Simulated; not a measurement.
# Ionising vanadium step by step, V¹¹⁺ to V²²⁺

Wanted: the ionisation ladder of vanadium and its errors against NIST. Each value is a difference of total energies (Δ-SCF).

Method: non-relativistic Kohn-Sham, TPSS, spin-unpolarised, spherical densities, point nucleus. Code: a radial shooting solver on a logarithmic mesh, Libxc functionals.

### Step 1. What is computed

```
element             : vanadium (Z = 23)
charges             : 11 to 22
first configuration : [Ne] 3s2
last configuration  : 1s1
```

The outer shells:

V¹¹⁺
```
[Ne] core
3s [↑↓]
```

V²²⁺
```
1s [↑ ]
```

### Step 2. V¹¹⁺, [Ne] 3s2

The run's settings:

```text
Z 23
configuration [Ne] 3s2 3p0 4s0
relativity non-relativistic
functional tpss,tpss
spin unpolarised
nucleus point
```

### Step 3. V¹²⁺, [Ne] 3s1

The run's settings:

```text
Z 23
configuration [Ne] 3s1 3p0 4s0
relativity non-relativistic
functional tpss,tpss
spin unpolarised
nucleus point
```

### Step 4. V¹³⁺, [Ne]

The run's settings:

```text
Z 23
configuration [Ne]
relativity non-relativistic
functional tpss,tpss
spin unpolarised
nucleus point
```

### Step 5. V¹⁴⁺, [He] 2s2 2p5

The run's settings:

```text
Z 23
configuration [He] 2s2 2p5
relativity non-relativistic
functional tpss,tpss
spin unpolarised
nucleus point
```

### Step 6. V¹⁵⁺, [He] 2s2 2p4

The run's settings:

```text
Z 23
configuration [He] 2s2 2p4
relativity non-relativistic
functional tpss,tpss
spin unpolarised
nucleus point
```

### Step 7. V¹⁶⁺, [He] 2s2 2p3

The run's settings:

```text
Z 23
configuration [He] 2s2 2p3
relativity non-relativistic
functional tpss,tpss
spin unpolarised
nucleus point
```

### Step 8. V¹⁷⁺, [He] 2s2 2p2

The run's settings:

```text
Z 23
configuration [He] 2s2 2p2
relativity non-relativistic
functional tpss,tpss
spin unpolarised
nucleus point
```

### Step 9. V¹⁸⁺, [He] 2s2 2p1

The run's settings:

```text
Z 23
configuration [He] 2s2 2p1
relativity non-relativistic
functional tpss,tpss
spin unpolarised
nucleus point
```

### Step 10. V¹⁹⁺, [He] 2s2

The run's settings:

```text
Z 23
configuration [He] 2s2
relativity non-relativistic
functional tpss,tpss
spin unpolarised
nucleus point
```

### Step 11. V²⁰⁺, [He] 2s1

The run's settings:

```text
Z 23
configuration [He] 2s1
relativity non-relativistic
functional tpss,tpss
spin unpolarised
nucleus point
```

### Step 12. V²¹⁺, [He]

The run's settings:

```text
Z 23
configuration [He]
relativity non-relativistic
functional tpss,tpss
spin unpolarised
nucleus point
```

### Step 13. V²²⁺, 1s1

The run's settings:

```text
Z 23
configuration 1s1
relativity non-relativistic
functional tpss,tpss
spin unpolarised
nucleus point
```

What does the calculation give? Wanted: for each run, species; configuration; Δ-SCF; −ε(HOMO); NIST; error.

The runs gave:

```tsv
species	configuration	Δ-SCF (eV)	−ε(HOMO) (eV)	NIST (eV)	error (%)
V¹¹⁺	[Ne] 3s2	307.40	294.42	308.5 (semi-emp.)	-0.4
V¹²⁺	[Ne] 3s1	333.49	320.23	336.27 (semi-emp.)	-0.8
V¹³⁺	[Ne]	899.10	857.90	896.0 (exp.)	+0.3
V¹⁴⁺	[He] 2s2 2p5	983.25	940.75	977 (semi-emp.)	+0.6
V¹⁵⁺	[He] 2s2 2p4	1069.9	1026.2	1063 (semi-emp.)	+0.7
V¹⁶⁺	[He] 2s2 2p3	1158.7	1113.9	1165 (semi-emp.)	-0.6
V¹⁷⁺	[He] 2s2 2p2	1249.5	1203.8	1259 (semi-emp.)	-0.7
```

**Reading.** Reference values: NIST Atomic Spectra Database (exp. measured, semi-emp. semi-empirical, theory a theoretical value adopted there). The steepest step, after dividing by the final charge, comes at V¹³⁺ in [Ne], where the value goes from 333.49 to 899.10 eV. There the highest level belongs to another shell. The Δ-SCF values miss the measured or semi-empirical entries by -0.1 % in the signed mean; the largest miss is -0.8 % (V¹²⁺). Minus the highest eigenvalue gives 95 to 96 % of the Δ-SCF value along the ladder. Spin polarisation and multiplet splitting are left out, so open shells lie too high by an amount that depends on their filling.

**Sources of the measured values.**

From NIST Atomic Spectra Database: ionisation energy of V¹³⁺ 896 ± 0.4 eV.

Timing: 12 timed runs behind this (3 unconverged or failed) lasted 0.03 to 2.6 s of wall time each (median 0.04 s), on one thread (processor not recorded).
